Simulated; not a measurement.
# Cr2O3 (R-3c): which magnetic order lies lowest

Aim: at the geometry relaxed with parallel moments, start Cr2O3 (R-3c) in several magnetic orders and compare their energies.

Program: an electronic-structure code. Level of theory: DFT r²SCAN, scalar-relativistic, plane waves, PAW. These are calculated values, not measurements.

**Experimental background.**

The values concern the corundum phase, R-3c, which is antiferromagnetic below a Néel temperature just above room temperature. For a single crystal, the transverse resistance of a thin Pt electrode puts the transition at 35 °C [8]. A value quoted from earlier work on a sintered polycrystal, 307.5 ± 2 K [8], agrees with this. These two are the ones to set beside calculated exchange couplings. Films differ: magnetization gives 297 K for a 30 nm polycrystalline layer under Fe₇₂Ga₂₈ [7], while the top surface of an inhomogeneously strained 50 nm film on Al₂O₃ orders at 59 °C, and its bottom is estimated to order at a substantially higher temperature [8].

Raman lines of a bulk crystal at a nominal 293 K lie at 295.2, 348.9, 398.1, 552.4 (A1g, the strongest) and 613.7 cm⁻¹; the laser heated the spot above the Néel temperature [2], so they describe the paramagnetic state. The strongest line hardly moves between samples: 553 cm⁻¹ in an epitaxial film [3] and about 553 cm⁻¹ in Ga-doped powders [1]. The doped powders also show a line near 306 cm⁻¹, assigned to Eg [1]. It need not be the crystal's 295.2 cm⁻¹ mode, since two Raman modes lie close together in this region. Static harmonic frequencies should come out somewhat higher than the measured ones, because anharmonicity and thermal expansion soften the modes.

Sputtered films show two further weak peaks, at 462 and 693 cm⁻¹, tentatively given A2 symmetry because they coincide with first-principles frequencies [2]. They are therefore no independent test of such a calculation.

Infrared bands of nanoparticles calcined at 800 °C appear at 414, 445, 574 and 661 cm⁻¹ [5]. Absorption maxima of small polar particles fall between the transverse and longitudinal frequencies, so they are not direct measures of either.

Ellipsometry on undoped polycrystalline films on silicon gives a gap of 3.1 eV with an indirect-transition model [6]. This is an optical gap: electron–hole attraction places it below the quasiparticle gap, and the weaker Cr³⁺ d–d absorption lies lower still. The refractive index is 2.35 for films grown at 250–300 °C [6]. X-ray reflectivity gives 5.2 ± 0.1 g/cm³ for a 64 nm film [6], too coarse to test a lattice constant.

In photoemission, the Cr 2p₃/₂ level of an epitaxial film splits into components at 575.6 and 576.8 eV, attributed to multiplet splitting [3]. Powders whose surfaces also hold Cr⁶⁺ give single fitted Cr³⁺ components at 576.0 eV [5] and about 576.4 eV [4], with 2p₁/₂ at 585.7 eV [5] and 586.2 eV [4], and lattice O 1s at 529.6 eV [5] and about 530.2 eV [4]; the second set covers both undoped and Pr-doped catalysts. The 2p separations, 9.7 and 9.8 eV, are safer to compare than absolute energies.

Trace chromium in calcareous rock shows the double-peaked K-edge white line typical of Cr₂O₃ near 6010 eV and a secondary peak near 6025 eV [9]; their spacing is the more useful quantity.

Sources

[1] "Doping of Ga in antiferromagnetic semiconductor alpha-Cr2O3oxide and its effects on modified magnetic and electronic properties" (2016, arXiv:1610.08426)
[2] "Quadratic magnetoelectric effect during field cooling in sputter grown Cr$_2$O$_3$ films" (2021, arXiv:2109.07677)
[3] "Exchange coupling in synthetic anion-engineered chromia heterostructures" (2021, arXiv:2111.10564)
[4] "Praseodymium-Doped Cr2O3 Prepared by In Situ Pyrolysis of MIL-101(Cr) for Highly Efficient Catalytic Oxidation of 1,2-Dichloroethane" (2024, doi:10.3390/molecules29143417)
[5] "Non-noble, efficient catalyst of unsupported α-Cr2O3 nanoparticles for low temperature CO Oxidation" (2017, doi:10.1038/s41598-017-14779-x)
[6] "Mechanical and Optical Properties of Cr2O3 Thin Films Grown by Atomic Layer Deposition Method Using Cr(thd)3 and Ozone" (2023, doi:10.3390/nano13192702)
[7] "Interfacial coupling effect of Cr2O3 on the magnetic properties of Fe72Ga28 thin films" (2021, doi:10.1038/s41598-021-92640-y)
[8] "Flexomagnetism and vertically graded Néel temperature of antiferromagnetic Cr2O3 thin films" (2022, doi:10.1038/s41467-022-34233-5)
[9] "Trace-element XAFS sensitivity: a stress test for a new XRF multi-detector" (2021, doi:10.1107/S1600577521008857)

This is context; the session makes no direct comparison.

### 1 The structure to begin with

It takes space group R-3c (No. 167, trigonal). The conventional cell has a = 4.996 Å, b = 4.996 Å, c = 13.521 Å, α = 90.00°, β = 90.00°, γ = 120.00°. Around Cr (site symmetry 3) lie 6 O at 1.97 to 2.02 Å. O (site symmetry 2) is surrounded by 4 Cr at 1.97 to 2.02 Å.

Coordinates:

```
Cr O
1.0
     2.49800    1.44222    4.50695
    -2.49800    1.44222    4.50695
     0.00000   -2.88445    4.50695
Cr O
4 6
Direct
  0.34973 0.34973 0.34973
  0.15027 0.15027 0.15027
  0.65027 0.65027 0.65027
  0.84973 0.84973 0.84973
  0.55171 0.94829 0.25000
  0.25000 0.55171 0.94829
  0.94829 0.25000 0.55171
  0.44829 0.05171 0.75000
  0.75000 0.44829 0.05171
  0.05171 0.75000 0.44829
```

An earlier run at r²SCAN left this cell at 9.742 Å³/atom and -0.01 GPa (6×6×6 mesh).

### 2 Antiferromagnetic, in the cell as typed

The input, input.yaml:

```yaml
crystal:
  lattice:
    - [2.4980048326, 1.4422237626, 4.5069451113]
    - [-2.4980048326, 1.4422237626, 4.5069451113]
    - [0.0, -2.8844475251, 4.5069451113]
  atoms:
    - { symbol: Cr, position: [0.3497256902, 0.3497256902, 0.3497256902], spin: 3.0 }
    - { symbol: Cr, position: [0.1502743098, 0.1502743098, 0.1502743098], spin: -3.0 }
    - { symbol: Cr, position: [0.6502743098, 0.6502743098, 0.6502743098], spin: -3.0 }
    - { symbol: Cr, position: [0.8497256902, 0.8497256902, 0.8497256902], spin: 3.0 }
    - { symbol: O, position: [0.551705346, 0.948294654, 0.25] }
    - { symbol: O, position: [0.25, 0.551705346, 0.948294654] }
    - { symbol: O, position: [0.948294654, 0.25, 0.551705346] }
    - { symbol: O, position: [0.448294654, 0.051705346, 0.75] }
    - { symbol: O, position: [0.75, 0.448294654, 0.051705346] }
    - { symbol: O, position: [0.051705346, 0.75, 0.448294654] }
basis:
  ecutwfc: 500
  ecutrho_ratio: 4
kpoints:
  mp_grid: { grid: [6, 6, 6] }
hamiltonian:
  xc: r2scan
scf:
  occupations: { method: gaussian, width: 0.05 }
  lower_state_search: "off"
output:
  forces: true
  stress: true
  eigenvalues: true
  populations: true
magnetization:
  spin_polarized: true
```

Run with:

```sh
$ dft run input.yaml --threads 8 --pin off --max-ram 22528MiB --backend cpu --events-out ev --progress --plain --runs-dir out
```

Log:

```text
Warning: RAYON_NUM_THREADS=8 ignored (pool sized by the plan → 8); use --threads N
Engine: dft, aarch64-unknown-linux-gnu
Pseudopotentials: kind: paw
Pseudopotential: Cr, paw, valence charge 14, recommended cutoff 500 eV (meta_gga), Cr.paw
Pseudopotential: O, paw, valence charge 6, recommended cutoff 500 eV (meta_gga), O.paw
Functional definition: r2SCAN
  parameter k0 = 0.174
  parameter k1 = 0.065
  parameter a1 = 4.9479
  exchange = r2scan_x(k0 = k0, k1 = k1, a1 = a1)
  correlation = r2scan_c
Crystal: 10 atoms, lattice volume = 97.423 Å³
Basis set: ecut = 500 eV, 2471 PW (Γ), exchange–correlation on 160×160×160 points (64 copies of the dense FFT grid, shifted against one another)
Bands: 63, of which v1, the nominal top of the filled ones, is band 46 counted from 1 (45 counted from 0)
Symmetry: 6 space group operations
Space group: R3c (ITA 161), of the structure as read, at distance tolerance 4.6e-5 Å
Magnetic group: BNS 167.105 (UNI 1335), of the structure as read, at distance tolerance 4.6e-5 Å
k-points: 32 of 216 (time reversal used)
Non-local potential: Cr, projectors of the file, l = 0: 3, l = 1: 2, l = 2: 3, l = 3: 1
Non-local potential: O, projectors of the file, l = 0: 2, l = 1: 2, l = 2: 1
PAW form: soft (Blöchl's): semilocal exchange-correlation on the pseudo side does not see the compensation charge
PAW frozen core: Cr, regenerated for the run's functional (the file was generated under x = pbe(κ = 0.804, μ = 0.2195149727645171), c = pbe(β = 0.06672455060314922))
PAW frozen core: O, regenerated for the run's functional (the file was generated under x = pbe(κ = 0.804, μ = 0.2195149727645171), c = pbe(β = 0.06672455060314922))
PAW one-centre angular grid: Cr, 590 points (default); XC on 160 Gauss nodes
PAW one-centre angular grid: O, 302 points (default); XC on 160 Gauss nodes
Initial density: superposition of atomic densities (chi_scale 0.1, normalization cell, long waves kept (reshape's long-wave potential 0.00 eV rms))
Starting moments: Σ|m| = 12 μB on 4 of 10 sites
Starting magnetic order: antiferromagnet; an inversion exchanges its spin sublattices: spin-degenerate at every k-point
Initial wavefunctions: pseudopotential atomic-orbital guess
Functional: x = r2scan, c = r2scan; τ floored in thin density (d = 2e-4 eV/Å³)
SCF iter   1: F=-16948.444461 eV  HF=-16947.093131 eV  |F-HF|=1.35e0  |Δ(HF+E_count)|=         —  Δρ=5.26e-2 (↑5.26e-2 ↓5.26e-2)  dr2=3.93e0  dr2_τ=2.53e-1  dr2_m=1.31e0  M=0.000 μB ∫|m|=11.897 μB  β_m=0.30  ethr=3.10e-3  ⟨swp⟩=5.7  Hψ=12949  notcnv=0  defer=40
Mixer restart at iter 1: flushing history
preconditioner: auto → Resta (q_TF=auto, 2.702 Å⁻¹)  ε∞=7.3  [insulator: Δε(μ)=1.141 eV  Ē_g=11.651 eV  σ=0.050 eV  W_gap=1.00  n_scr=26 (ndim 8)  ℏωp=29.1 eV  f_vac=0.000  D(μ)=0.00/eV (n_scr^D=0)  ε∞_Penn≈7.3]
spin=Collinear: Resta preconditioning applied to the charge; magnetization (m = ρ↑ − ρ↓) channel mixes plain (no charge-response kernel on spin).
spin-set hold released at iteration 1 (the charge has settled, or the pull on large starting moments outlasts its swing): the magnetisation degrees of freedom join the quasi-Newton model from the next iteration; the mixer history was flushed
SCF iter   2: F=-16950.464455 eV  HF=-16948.802827 eV  |F-HF|=1.66e0  |Δ(HF+E_count)|=    1.71e0  Δρ=3.93e-2 (↑3.93e-2 ↓3.93e-2)  dr2=1.09e0  dr2_τ=6.07e-2  dr2_m=8.85e-1  M=0.000 μB ∫|m|=12.036 μB  β_m=0.30  ethr=3.10e-3  ⟨swp⟩=2.1  Hψ=5940  notcnv=0  defer=712  κ⁻¹=1.0e0(r=1)
SCF iter   3: F=-16950.884608 eV  HF=-16950.191650 eV  |F-HF|=6.93e-1  |Δ(HF+E_count)|=    1.39e0  Δρ=2.49e-2 (↑2.49e-2 ↓2.49e-2)  dr2=3.57e-1  dr2_τ=2.85e-2  dr2_m=3.45e-1  M=0.000 μB ∫|m|=12.076 μB  β_m=0.30  ethr=1.19e-3  ⟨swp⟩=2.8  Hψ=6075  notcnv=0  defer=712  κ⁻¹=1.0e-1(r=2)
SCF iter   4: F=-16951.037471 eV  HF=-16951.009925 eV  |F-HF|=2.75e-2  |Δ(HF+E_count)|=   8.18e-1  Δρ=5.70e-3 (↑5.70e-3 ↓5.70e-3)  dr2=4.32e-2  dr2_τ=2.00e-3  dr2_m=1.00e-2  M=0.000 μB ∫|m|=12.010 μB  β_m=0.30  ethr=3.88e-4  ⟨swp⟩=2.3  Hψ=8225  notcnv=0  defer=711  κ⁻¹=2.2e-2(r=3)
SCF iter   5: F=-16951.046640 eV  HF=-16951.038269 eV  |F-HF|=8.37e-3  |Δ(HF+E_count)|=   2.83e-2  Δρ=3.20e-3 (↑3.20e-3 ↓3.20e-3)  dr2=9.23e-3  dr2_τ=3.32e-4  dr2_m=5.69e-3  M=0.000 μB ∫|m|=11.969 μB  β_m=0.30  ethr=4.69e-5  ⟨swp⟩=2.5  Hψ=7011  notcnv=0  defer=710  κ⁻¹=6.2e-4(r=4)
SCF iter   6: F=-16951.048637 eV  HF=-16951.048803 eV  |F-HF|=1.65e-4  |Δ(HF+E_count)|=   1.05e-2  Δρ=6.43e-4 (↑6.43e-4 ↓6.43e-4)  dr2=1.41e-3  dr2_τ=1.61e-5  dr2_m=1.01e-4  M=0.000 μB ∫|m|=11.909 μB  β_m=0.30  ethr=1.00e-5  ⟨swp⟩=2.0  Hψ=6900  notcnv=0  defer=710  κ⁻¹=5.1e-5(r=5)
SCF iter   7: F=-16951.049061 eV  HF=-16951.049133 eV  |F-HF|=7.24e-5  |Δ(HF+E_count)|=   3.31e-4  Δρ=4.50e-4 (↑4.50e-4 ↓4.50e-4)  dr2=4.44e-4  dr2_τ=7.77e-6  dr2_m=5.85e-5  M=0.000 μB ∫|m|=11.899 μB  β_m=0.30  ethr=1.53e-6  ⟨swp⟩=3.0  Hψ=7222  notcnv=0  defer=710  κ⁻¹=3.0e-5(r=6)
SCF iter   8: F=-16951.049160 eV  HF=-16951.049133 eV  |F-HF|=2.71e-5  |Δ(HF+E_count)|=   2.27e-7  Δρ=1.10e-4 (↑1.10e-4 ↓1.10e-4)  dr2=3.01e-5  dr2_τ=8.29e-7  dr2_m=2.07e-6  M=0.000 μB ∫|m|=11.890 μB  β_m=0.30  ethr=4.82e-7  ⟨swp⟩=2.0  Hψ=5498  notcnv=0  defer=710  κ⁻¹=5.0e-6(r=7)
SCF iter   9: F=-16951.049179 eV  HF=-16951.049162 eV  |F-HF|=1.70e-5  |Δ(HF+E_count)|=   2.88e-5  Δρ=8.51e-5 (↑8.51e-5 ↓8.50e-5)  dr2=1.32e-5  dr2_τ=3.97e-7  dr2_m=1.50e-6  M=0.000 μB ∫|m|=11.889 μB  β_m=0.30  ethr=3.28e-8  ⟨swp⟩=2.0  Hψ=6954  notcnv=0  defer=710  κ⁻¹=8.1e-7(r=8)
SCF iter  10: F=-16951.049182 eV  HF=-16951.049183 eV  |F-HF|=9.74e-7  |Δ(HF+E_count)|=   2.11e-5  Δρ=1.78e-5 (↑1.78e-5 ↓1.78e-5)  dr2=6.76e-7  dr2_τ=2.18e-8  dr2_m=9.28e-8  M=0.000 μB ∫|m|=11.890 μB  β_m=0.30  ethr=1.44e-8  ⟨swp⟩=2.0  Hψ=6266  notcnv=0  defer=710  κ⁻¹=5.9e-8(r=8)
SCF iter  11: F=-16951.049182 eV  HF=-16951.049182 eV  |F-HF|=3.91e-7  |Δ(HF+E_count)|=   1.07e-6  Δρ=1.18e-5 (↑1.18e-5 ↓1.18e-5)  dr2=2.57e-7  dr2_τ=8.26e-9  dr2_m=3.41e-8  M=0.000 μB ∫|m|=11.890 μB  β_m=0.30  ethr=7.35e-10  ⟨swp⟩=2.0  Hψ=5626  notcnv=0  defer=710  κ⁻¹=7.7e-8(r=8)
SCF iter  12: F=-16951.049182 eV  HF=-16951.049182 eV  |F-HF|=2.14e-8  |Δ(HF+E_count)|=   6.31e-7  Δρ=8.02e-6 (↑7.99e-6 ↓8.02e-6)  dr2=1.39e-7  dr2_τ=3.43e-9  dr2_m=8.87e-9  M=0.000 μB ∫|m|=11.891 μB  β_m=0.30  ethr=1.09e-10  ⟨swp⟩=11.5  Hψ=18435  notcnv=0  κ⁻¹=1.5e-7(r=8)
SCF iter  13: F=-16951.049183 eV  HF=-16951.049183 eV  |F-HF|=1.84e-8  |Δ(HF+E_count)|=   6.39e-8  Δρ=3.82e-6 (↑3.82e-6 ↓3.82e-6)  dr2=3.23e-8  dr2_τ=8.37e-10  dr2_m=1.87e-9  M=0.000 μB ∫|m|=11.890 μB  β_m=0.30  ethr=1.09e-10  ⟨swp⟩=3.0  Hψ=8961  notcnv=0  κ⁻¹=2.7e-7(r=8)
SCF iter  14: F=-16951.049183 eV  HF=-16951.049183 eV  |F-HF|=3.01e-9  |Δ(HF+E_count)|=   8.26e-9  Δρ=1.21e-6 (↑1.21e-6 ↓1.20e-6)  dr2=3.02e-9  dr2_τ=1.04e-10  dr2_m=1.43e-10  M=0.000 μB ∫|m|=11.890 μB  ethr=3.51e-11  ⟨swp⟩=3.0  Hψ=8582  notcnv=0
SCF 1 converged in 14 iterations: F = -16951.049183 eV  dr2 = 3.02e-9
this state was not tested for a lower state beside it, because the mixer in use, unlike msr1, does not test its closes by its own steps (another_mixer; see scf.mixing.algorithm and scf.lower_state_search)
SCF converged after 14 iterations
Magnetization: 0.0000 μB (46.0000 up, 46.0000 down)
Absolute magnetization: 11.9104 μB (∫|ρ↑−ρ↓|, with the PAW one-centre terms)
Spin contamination: 5.8397 ħ² per cell (⟨S²⟩ above its minimum at these occupations)
Per-site moments (μB) at R_I (Å): [(2.3728328304770407, 0.812600130973377), (-2.372832820257925, 0.812600130973377), (-2.3728328202579254, 0.812600130973377), (2.3728328304770425, 0.8126001309733771), (-6.437800925392015e-10, 0.812600130973377), (-6.437801843380416e-10, 0.812600130973377), (-6.437792563194735e-10, 0.812600130973377), (-6.437801673412369e-10, 0.812600130973377), (-6.437800272768978e-10, 0.812600130973377), (-6.437799348317881e-10, 0.812600130973377)]
Free energy (F): -16951.049183 eV
Harris-Foulkes:  -16951.049183 eV  (|F-HF|=3.01e-9)
Internal energy: -16951.049183 eV  (E = F + TS)
E sigma→0 (E₀):  -16951.049183 eV
Fermi energy:    12.775361 eV
--- Per-component energies (eV) ---
  E_band       = -973.476187
  E_kinetic    = 2420.511473
  E_local      = -7900.698567  (includes V_loc(G=0)·N_el)
  E_nonlocal   = 609.812925
  E_hartree    = 3222.022049
  E_xc         = -987.479909
  E_vxc        = -1426.636863  (∫ρ·V_xc dr)
  E_paw        = -5775.411943  (= ΣΔE_a)
  E_vpaw       = -1209.760628  (= ΣTr[D̂ρ^β])
  E_aug_tail   = 0.006738  (compensation charges beyond the density's cutoff)
  E_vtau       = 89.247433  (kinetic-family band-sum trace: ∫τ·v_τ [+ j·A + Jᵃ·Aᵃ] dr)
  E_ewald      = -8538.530993
  E_core_change = -1.280955  (= ΣΔE_core)
  E_smearing   = -0.000000  (= −TS)
  E_closure    = 0.000000  (closes the sum)
  Σ components = -16951.049183   (vs F -16951.049183, Δ=0.00e0)
--- Forces (eV/Å), atoms counted from 1 ---
  atom   1  Cr     0.00000000    -0.00000000    -0.40565698
  atom   2  Cr     0.00000000     0.00000000     0.40565705
  atom   3  Cr    -0.00000000     0.00000000     0.40565705
  atom   4  Cr    -0.00000000    -0.00000000    -0.40565698
  atom   5  O      0.20326701     0.00000005     0.00000000
  atom   6  O     -0.10163355     0.17603437     0.00000000
  atom   7  O     -0.10163347    -0.17603442     0.00000000
  atom   8  O     -0.20326701     0.00000005     0.00000000
  atom   9  O      0.10163347    -0.17603442     0.00000000
  atom  10  O      0.10163355     0.17603437     0.00000000
  max |Σ_I F_I| component: 1.59e-7 eV/Å
--- Stress (GPa, compression-positive) ---
       -2.561304       0.000000       0.000000
       -0.000000      -2.561304       0.000000
       -0.000000       0.000000      -1.829596
  P = ⅓ Tr σ = -2.3174 GPa (-23.174 kbar)
--- Band table (eV; the first three rows and the last of 64) ---
[... 4 lines left out ...]
--- Löwdin populations: 10 sites ---
  site symbol       q [e]    m [muB]
     0     Cr     12.6920     2.7661
     1     Cr     12.6920    -2.7661
     2     Cr     12.6920    -2.7661
     3     Cr     12.6920     2.7661
     4      O      6.7926     0.0000
     5      O      6.7926     0.0000
     6      O      6.7926     0.0000
     7      O      6.7926     0.0000
     8      O      6.7926     0.0000
     9      O      6.7926     0.0000
  spilling = 0.005181 (of n_electrons = 92.000000)
```

Wall time 23 s (8 threads of Arm Neoverse V1, shared host); peak memory 1.1 GiB.

Read off: volume 9.742 Å³/atom, pressure -2.32 GPa, gap on the mesh 2.60 eV, moments in the atoms' spheres Cr 2.37, -2.37 μB.

In this order, neighbours among magnetic atoms: 0 of 4 parallel, 6 of 9 parallel (shell by shell, nearest first).

(Continued in part 2 of 3.)
